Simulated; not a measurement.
Born–Oppenheimer molecular dynamics of a periodic cell of 15 atoms, Na3Ti4S8 (host NaTiS2, host structure P-3m1, one Na atom removed). It goes on from the last frame of an earlier run, with new velocities.

Computed with DFT LDA, scalar-relativistic, plane waves, PAW. Settings: cutoff 420 eV, k mesh 2x2x2, fermi-dirac smearing 0.05 eV, no spin polarisation.

```
ensemble        : NVT, Langevin thermostat
time step       : 2 fs
steps asked     : 80
set temperature : 650 K
friction        : 0.01 /fs
seed            : 404818
```

Frames 4 fs apart, positions in Å, forces in eV/Å.

Velocities at 80.0 fs (Å/ps):

```
Ti 2.63 5.79 7.67
S -8.96 1.23 -4.00
S 5.05 -2.75 -3.44
Na -3.62 -2.28 5.26
Ti -2.97 -6.16 -3.26
S 2.93 -4.17 3.06
S -3.88 -2.40 5.82
Na 0.91 7.71 -7.47
Ti -1.25 5.22 2.20
S -0.93 -7.93 -5.80
S 5.59 -6.07 4.47
Na 5.80 6.43 -0.51
Ti 1.61 5.23 -2.34
S -2.98 -1.12 6.18
S 7.38 -4.99 10.06
```

```xyz
15
Lattice="-3.6285 -6.2848 0.0000 5.4428 -3.1424 0.0000 0.0000 0.0000 6.8552" Properties=species:S:1:pos:R:3:forces:R:3 time_fs=80.0 energy_less_start_eV=-2.333 T=989
Ti 0.075 -6.152 0.049 -0.93 -0.06 1.24
S 1.660 -4.975 5.794 -0.35 1.32 -2.26
S -0.381 -3.990 1.406 1.45 0.28 -0.09
Na -2.188 -2.927 3.546 0.29 0.01 -0.02
Ti -2.070 -2.857 -0.086 1.88 -1.09 0.98
S -0.160 -1.616 5.675 0.10 -0.77 -0.65
S 3.536 -4.048 1.590 -0.47 0.36 0.21
Na 1.638 -2.677 3.236 -0.13 -0.10 0.34
Ti 1.641 -2.838 0.065 -0.82 0.35 0.77
S 3.510 -1.897 5.683 -0.09 -0.03 -0.93
S 1.823 -0.758 1.319 -0.72 -0.16 0.43
Na -0.032 0.497 3.445 0.05 -0.33 0.50
Ti -0.370 0.317 0.319 0.64 -1.31 -1.16
S -1.975 -4.967 5.659 0.03 0.08 -0.50
S 1.920 -7.212 1.377 -0.92 1.45 1.14
15
Lattice="-3.6285 -6.2848 0.0000 5.4428 -3.1424 0.0000 0.0000 0.0000 6.8552" Properties=species:S:1:pos:R:3:forces:R:3 time_fs=84.0 energy_less_start_eV=-2.432 T=1166
Ti 0.088 -6.129 0.081 -0.88 -0.38 1.05
S 1.622 -4.966 5.767 0.21 1.09 -1.96
S -0.361 -4.002 1.390 1.36 0.32 0.03
Na -2.201 -2.935 3.563 0.30 0.10 -0.04
Ti -2.079 -2.887 -0.097 1.44 -0.64 1.02
S -0.144 -1.639 5.689 0.00 -0.65 -0.63
S 3.520 -4.052 1.612 -0.25 0.42 -0.10
Na 1.642 -2.646 3.209 -0.11 -0.20 0.47
Ti 1.633 -2.818 0.074 -0.73 0.10 0.59
S 3.502 -1.934 5.656 -0.01 0.27 -0.55
S 1.846 -0.780 1.336 -0.75 0.05 0.37
Na -0.009 0.525 3.450 -0.02 -0.44 0.52
Ti -0.367 0.333 0.303 0.40 -1.40 -1.02
S -1.986 -4.973 5.683 0.03 -0.10 -0.62
S 1.949 -7.227 1.415 -0.99 1.46 0.87
15
Lattice="-3.6285 -6.2848 0.0000 5.4428 -3.1424 0.0000 0.0000 0.0000 6.8552" Properties=species:S:1:pos:R:3:forces:R:3 time_fs=88.0 energy_less_start_eV=-2.492 T=1155
Ti 0.099 -6.107 0.117 -0.68 -0.55 0.75
S 1.583 -4.949 5.726 0.66 0.74 -1.51
S -0.344 -4.018 1.370 1.27 0.42 0.20
Na -2.208 -2.943 3.583 0.30 0.19 -0.07
Ti -2.083 -2.924 -0.105 0.95 -0.13 1.06
S -0.123 -1.672 5.697 -0.16 -0.46 -0.62
S 3.504 -4.050 1.631 -0.05 0.44 -0.36
Na 1.641 -2.613 3.182 -0.09 -0.33 0.63
Ti 1.616 -2.800 0.083 -0.57 -0.17 0.36
S 3.489 -1.971 5.622 0.08 0.45 -0.18
S 1.869 -0.797 1.350 -0.76 0.25 0.29
Na 0.014 0.548 3.464 -0.10 -0.53 0.51
Ti -0.363 0.341 0.279 0.17 -1.33 -0.83
S -1.998 -4.976 5.706 0.04 -0.37 -0.77
S 1.968 -7.238 1.452 -1.06 1.37 0.53
15
Lattice="-3.6285 -6.2848 0.0000 5.4428 -3.1424 0.0000 0.0000 0.0000 6.8552" Properties=species:S:1:pos:R:3:forces:R:3 time_fs=92.0 energy_less_start_eV=-2.457 T=1019
Ti 0.111 -6.085 0.150 -0.46 -0.62 0.45
S 1.550 -4.930 5.679 0.91 0.39 -1.06
S -0.327 -4.034 1.356 1.19 0.56 0.36
Na -2.214 -2.951 3.607 0.30 0.28 -0.12
Ti -2.090 -2.964 -0.111 0.56 0.39 1.21
S -0.102 -1.711 5.709 -0.38 -0.20 -0.68
S 3.486 -4.046 1.641 0.14 0.44 -0.55
Na 1.645 -2.584 3.166 -0.08 -0.46 0.78
Ti 1.598 -2.787 0.092 -0.36 -0.42 0.22
S 3.475 -2.006 5.595 0.17 0.54 0.08
S 1.885 -0.813 1.362 -0.73 0.44 0.19
Na 0.033 0.566 3.484 -0.17 -0.60 0.47
Ti -0.354 0.347 0.255 -0.01 -1.20 -0.60
S -2.008 -4.975 5.726 0.08 -0.75 -0.97
S 1.981 -7.240 1.489 -1.14 1.20 0.20
15
Lattice="-3.6285 -6.2848 0.0000 5.4428 -3.1424 0.0000 0.0000 0.0000 6.8552" Properties=species:S:1:pos:R:3:forces:R:3 time_fs=96.0 energy_less_start_eV=-2.329 T=982
Ti 0.122 -6.065 0.184 -0.25 -0.66 0.15
S 1.519 -4.908 5.633 1.03 0.05 -0.63
S -0.307 -4.047 1.347 1.08 0.72 0.50
Na -2.219 -2.958 3.637 0.30 0.36 -0.17
Ti -2.095 -3.001 -0.118 0.26 0.89 1.45
S -0.085 -1.750 5.725 -0.66 0.12 -0.81
S 3.471 -4.039 1.654 0.29 0.42 -0.73
Na 1.650 -2.561 3.156 -0.06 -0.58 0.92
Ti 1.576 -2.779 0.101 -0.06 -0.67 0.19
S 3.464 -2.030 5.574 0.22 0.56 0.26
S 1.893 -0.826 1.373 -0.68 0.61 0.05
Na 0.047 0.579 3.504 -0.23 -0.66 0.43
Ti -0.349 0.350 0.228 -0.11 -1.05 -0.28
S -2.011 -4.976 5.737 0.11 -1.13 -1.15
S 1.996 -7.240 1.525 -1.22 1.01 -0.18
15
Lattice="-3.6285 -6.2848 0.0000 5.4428 -3.1424 0.0000 0.0000 0.0000 6.8552" Properties=species:S:1:pos:R:3:forces:R:3 time_fs=100.0 energy_less_start_eV=-2.127 T=925
Ti 0.133 -6.044 0.219 -0.02 -0.72 -0.22
S 1.493 -4.889 5.582 1.05 -0.26 -0.16
S -0.283 -4.052 1.340 0.93 0.87 0.64
Na -2.227 -2.958 3.661 0.30 0.43 -0.20
Ti -2.097 -3.035 -0.123 0.00 1.31 1.73
S -0.074 -1.792 5.743 -0.97 0.48 -1.02
S 3.457 -4.034 1.671 0.43 0.41 -0.91
Na 1.655 -2.543 3.146 -0.05 -0.68 1.05
Ti 1.555 -2.772 0.112 0.37 -0.95 0.21
S 3.458 -2.048 5.555 0.23 0.54 0.42
S 1.904 -0.836 1.383 -0.64 0.76 -0.08
Na 0.061 0.586 3.522 -0.28 -0.70 0.39
Ti -0.343 0.348 0.198 -0.16 -0.83 0.11
S -2.009 -4.984 5.746 0.13 -1.44 -1.29
S 2.010 -7.234 1.568 -1.30 0.78 -0.68
15
Lattice="-3.6285 -6.2848 0.0000 5.4428 -3.1424 0.0000 0.0000 0.0000 6.8552" Properties=species:S:1:pos:R:3:forces:R:3 time_fs=104.0 energy_less_start_eV=-1.924 T=797
Ti 0.143 -6.025 0.247 0.18 -0.77 -0.60
S 1.476 -4.867 5.528 0.99 -0.53 0.33
S -0.256 -4.052 1.333 0.75 1.00 0.78
Na -2.230 -2.952 3.673 0.30 0.47 -0.18
Ti -2.093 -3.065 -0.119 -0.19 1.62 1.89
S -0.068 -1.828 5.751 -1.24 0.78 -1.20
S 3.443 -4.032 1.685 0.54 0.40 -1.06
Na 1.659 -2.528 3.151 -0.03 -0.75 1.11
Ti 1.536 -2.763 0.124 0.78 -1.20 0.23
S 3.448 -2.062 5.538 0.30 0.52 0.56
S 1.916 -0.840 1.389 -0.62 0.85 -0.15
Na 0.073 0.579 3.552 -0.32 -0.69 0.30
Ti -0.333 0.342 0.166 -0.23 -0.64 0.45
S -2.003 -4.998 5.750 0.15 -1.60 -1.35
S 2.017 -7.223 1.608 -1.36 0.54 -1.10
15
Lattice="-3.6285 -6.2848 0.0000 5.4428 -3.1424 0.0000 0.0000 0.0000 6.8552" Properties=species:S:1:pos:R:3:forces:R:3 time_fs=108.0 energy_less_start_eV=-1.765 T=659
Ti 0.154 -6.011 0.266 0.30 -0.77 -0.87
S 1.475 -4.849 5.481 0.87 -0.73 0.73
S -0.224 -4.040 1.325 0.53 0.99 0.88
Na -2.230 -2.950 3.679 0.32 0.50 -0.14
Ti -2.091 -3.092 -0.109 -0.27 1.75 1.94
S -0.061 -1.853 5.754 -1.48 0.97 -1.38
S 3.436 -4.027 1.695 0.61 0.37 -1.18
Na 1.657 -2.512 3.166 0.00 -0.78 1.12
Ti 1.521 -2.757 0.133 1.16 -1.35 0.28
S 3.436 -2.074 5.524 0.40 0.50 0.66
S 1.925 -0.843 1.392 -0.59 0.90 -0.20
Na 0.084 0.566 3.588 -0.35 -0.65 0.16
Ti -0.321 0.330 0.130 -0.31 -0.44 0.78
S -1.998 -5.018 5.748 0.20 -1.55 -1.31
S 2.015 -7.211 1.645 -1.37 0.31 -1.46
15
Lattice="-3.6285 -6.2848 0.0000 5.4428 -3.1424 0.0000 0.0000 0.0000 6.8552" Properties=species:S:1:pos:R:3:forces:R:3 time_fs=112.0 energy_less_start_eV=-1.704 T=624
Ti 0.164 -6.002 0.278 0.36 -0.74 -1.03
S 1.479 -4.838 5.447 0.76 -0.85 1.03
S -0.189 -4.021 1.319 0.26 0.85 0.95
Na -2.222 -2.944 3.692 0.32 0.49 -0.17
Ti -2.093 -3.114 -0.099 -0.29 1.73 1.92
S -0.061 -1.869 5.752 -1.53 1.00 -1.43
S 3.432 -4.015 1.698 0.63 0.30 -1.25
Na 1.659 -2.498 3.187 0.03 -0.78 1.07
Ti 1.515 -2.757 0.146 1.38 -1.35 0.22
S 3.430 -2.086 5.519 0.48 0.50 0.68
S 1.931 -0.840 1.390 -0.58 0.88 -0.18
Na 0.093 0.542 3.623 -0.38 -0.59 0.00
Ti -0.304 0.316 0.095 -0.42 -0.29 1.05
S -1.995 -5.044 5.740 0.28 -1.33 -1.17
S 2.003 -7.202 1.674 -1.28 0.18 -1.69
15
Lattice="-3.6285 -6.2848 0.0000 5.4428 -3.1424 0.0000 0.0000 0.0000 6.8552" Properties=species:S:1:pos:R:3:forces:R:3 time_fs=116.0 energy_less_start_eV=-1.752 T=639
Ti 0.175 -5.997 0.282 0.34 -0.64 -1.07
S 1.493 -4.826 5.424 0.64 -0.94 1.23
S -0.150 -3.998 1.318 -0.07 0.58 0.99
Na -2.213 -2.936 3.703 0.31 0.45 -0.19
Ti -2.100 -3.129 -0.083 -0.24 1.61 1.77
S -0.069 -1.878 5.747 -1.39 0.91 -1.33
S 3.429 -4.002 1.694 0.62 0.23 -1.26
Na 1.664 -2.489 3.216 0.06 -0.73 0.97
Ti 1.513 -2.762 0.166 1.47 -1.16 0.02
S 3.429 -2.098 5.517 0.51 0.53 0.69
S 1.935 -0.830 1.390 -0.57 0.77 -0.17
Na 0.099 0.511 3.657 -0.40 -0.51 -0.18
Ti -0.288 0.306 0.065 -0.52 -0.18 1.24
S -1.993 -5.070 5.725 0.38 -0.97 -0.93
S 1.984 -7.191 1.697 -1.16 0.06 -1.80
15
Lattice="-3.6285 -6.2848 0.0000 5.4428 -3.1424 0.0000 0.0000 0.0000 6.8552" Properties=species:S:1:pos:R:3:forces:R:3 time_fs=120.0 energy_less_start_eV=-1.857 T=756
Ti 0.186 -5.992 0.279 0.28 -0.54 -1.06
S 1.509 -4.819 5.412 0.54 -0.99 1.36
S -0.107 -3.974 1.321 -0.46 0.23 1.06
Na -2.205 -2.928 3.713 0.32 0.41 -0.20
Ti -2.109 -3.144 -0.061 -0.14 1.44 1.51
S -0.090 -1.881 5.741 -1.11 0.72 -1.14
S 3.430 -3.986 1.687 0.59 0.17 -1.24
Na 1.675 -2.484 3.249 0.08 -0.66 0.87
Ti 1.515 -2.767 0.187 1.50 -0.87 -0.30
S 3.426 -2.105 5.520 0.56 0.56 0.68
S 1.937 -0.820 1.388 -0.57 0.67 -0.12
Na 0.094 0.478 3.684 -0.41 -0.43 -0.33
Ti -0.274 0.295 0.040 -0.58 -0.09 1.33
S -1.983 -5.099 5.702 0.40 -0.55 -0.60
S 1.954 -7.170 1.715 -0.99 -0.07 -1.84
15
Lattice="-3.6285 -6.2848 0.0000 5.4428 -3.1424 0.0000 0.0000 0.0000 6.8552" Properties=species:S:1:pos:R:3:forces:R:3 time_fs=124.0 energy_less_start_eV=-1.950 T=750
Ti 0.196 -5.984 0.280 0.19 -0.45 -1.05
S 1.525 -4.819 5.412 0.46 -1.00 1.44
S -0.069 -3.946 1.329 -0.86 -0.13 1.16
Na -2.190 -2.915 3.725 0.30 0.35 -0.22
Ti -2.121 -3.156 -0.036 0.00 1.26 1.15
S -0.113 -1.878 5.732 -0.85 0.51 -0.94
S 3.431 -3.973 1.680 0.56 0.12 -1.20
Na 1.688 -2.476 3.288 0.09 -0.60 0.75
Ti 1.518 -2.766 0.210 1.55 -0.56 -0.61
S 3.421 -2.104 5.530 0.60 0.58 0.64
S 1.935 -0.805 1.391 -0.58 0.56 -0.07
Na 0.086 0.447 3.702 -0.42 -0.35 -0.47
Ti -0.263 0.284 0.016 -0.58 0.00 1.39
S -1.973 -5.131 5.672 0.39 -0.09 -0.21
S 1.923 -7.141 1.727 -0.84 -0.21 -1.76
```

Of the whole run (160 fs, mean temperature of the second half 798 K): The mean temperature of the second half is 23 % above the set value. A run of 0.16 ps of so small a system gives no equilibrium averages. Limits of this set-up: coarse k mesh, odd electron count without spin.

Run time: 11 min on 1 CPU thread of a shared host.
